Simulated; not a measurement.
# LaY4F: a trial structure relaxed

The task: take a trial cell of LaY4F to zero force and stress.

Method: DFT PBE, scalar-relativistic, plane waves, PAW.

## (1) The structure to begin with

The structure is cubic, space group F-43m (No. 216). Conventional cell: a = 8.223 Å, b = 8.223 Å, c = 8.223 Å, α = 90.00°, β = 90.00°, γ = 90.00°. Around La (site symmetry -43m) lie 4 Y at 1.46 Å. Around Y (site symmetry 3m) lie 1 La at 1.46 Å. F (site symmetry -43m) is surrounded by 12 Y at 3.48 Å.

As a file:

```cif
data_structure
_symmetry_space_group_name_H-M 'F-43m'
_symmetry_Int_Tables_number 216
_cell_length_a 8.2234
_cell_length_b 8.2234
_cell_length_c 8.2234
_cell_angle_alpha 90.000
_cell_angle_beta 90.000
_cell_angle_gamma 90.000
_cell_volume 556.11
loop_
_atom_site_label
_atom_site_type_symbol
_atom_site_symmetry_multiplicity
_atom_site_Wyckoff_symbol
_atom_site_fract_x
_atom_site_fract_y
_atom_site_fract_z
_atom_site_occupancy
La1 La 4 b 0.50000 0.00000 0.00000 1
Y1 Y 16 e 0.60242 0.10242 0.89758 1
F1 F 4 a 0.00000 0.00000 0.00000 1
```

A structure generator made this guess: species swapped into a database cell of RbBH4 (F-43m, No. 216), with F on the Rb sites, La on the B sites and Y on the H sites. Lengths come from tabulated atomic sizes and are only a guess.

## (2) The guess as it stands, on a coarse mesh

File input.yaml:

```yaml
crystal:
  lattice:
    - [0.0, 4.11171225, 4.11171225]
    - [4.11171225, 0.0, 4.11171225]
    - [4.11171225, 4.11171225, 0.0]
  atoms:
    - { symbol: La, position: [0.5, 0.5, 0.5] }
    - { symbol: "Y", position: [0.19275439, 0.6024152, 0.6024152] }
    - { symbol: "Y", position: [0.6024152, 0.6024152, 0.6024152] }
    - { symbol: "Y", position: [0.6024152, 0.19275439, 0.6024152] }
    - { symbol: "Y", position: [0.6024152, 0.6024152, 0.19275439] }
    - { symbol: F, position: [0.0, 0.0, 0.0] }
basis:
  ecutwfc: 420
kpoints:
  mp_grid: { grid: [4, 4, 4] }
hamiltonian:
  xc: pbe
scf:
  occupations: { method: gaussian, width: 0.1 }
  lower_state_search: "off"
output:
  forces: true
  stress: true
  eigenvalues: true
```

On the command line:

```console
dft run input.yaml --threads 1 --pin off --max-ram 2560MiB --backend cpu --events-out ev --progress --plain --runs-dir out
```

Standard output (excerpt; [...] marks lines left out):

```text
Warning: RAYON_NUM_THREADS=1 ignored (pool sized by the plan → 1); use --threads N
[...]
Pseudopotentials: kind: paw
Pseudopotential: La, paw, valence charge 11, recommended cutoff 420 eV (normal), La.paw
Pseudopotential: Y, paw, valence charge 11, recommended cutoff 420 eV (normal), Y.paw
Pseudopotential: F, paw, valence charge 7, recommended cutoff 420 eV (normal), F.paw
Functional definition: PBE
[...]
Crystal: 6 atoms, lattice volume = 139.027 Å³
Basis set: ecut = 420 eV, 2733 PW (Γ), exchange–correlation on 80×80×80 points (8 copies of the dense FFT grid, shifted against one another)
Bands: 38, of which v1, the nominal top of the filled ones, is band 31 counted from 1 (30 counted from 0)
Symmetry: 24 space group operations
[...]
SCF converged after 17 iterations
Free energy (F): -22259.088809 eV
[...]
E sigma→0 (E₀):  -22259.063550 eV
Entropy (-TS):   -0.050519 eV (-8.420 meV/atom)
Fermi energy:    10.153057 eV
[...]
--- Forces (eV/Å), atoms counted from 1 ---
  atom   1  La     0.00000000    -0.00000000     0.00000000
  atom   2  Y     97.02669244   -97.02669244   -97.02669244
  atom   3  Y     97.02669244    97.02669244    97.02669244
  atom   4  Y    -97.02669244    97.02669244   -97.02669244
  atom   5  Y    -97.02669244   -97.02669244    97.02669244
  atom   6  F      0.00000000    -0.00000000     0.00000000
[...]
--- Stress (GPa, compression-positive) ---
      372.829265       0.000000       0.000000
        0.000000     372.829265      -0.000000
        0.000000      -0.000000     372.829265
  P = ⅓ Tr σ = 372.8293 GPa (3728.293 kbar)
--- Band table (eV; the first three rows and the last of 8) ---
[...]
```

Run time: 25 s. Hardware: 1 thread of Arm Neoverse V2, shared host; peak memory 0.38 GiB.

The probe gives pressure 372.8 GPa, largest force 168.06 eV/Å, gap on this mesh none (metal). A guess like this is first relaxed loosely on the coarse mesh.

(Part 1 of 4 ends here.)
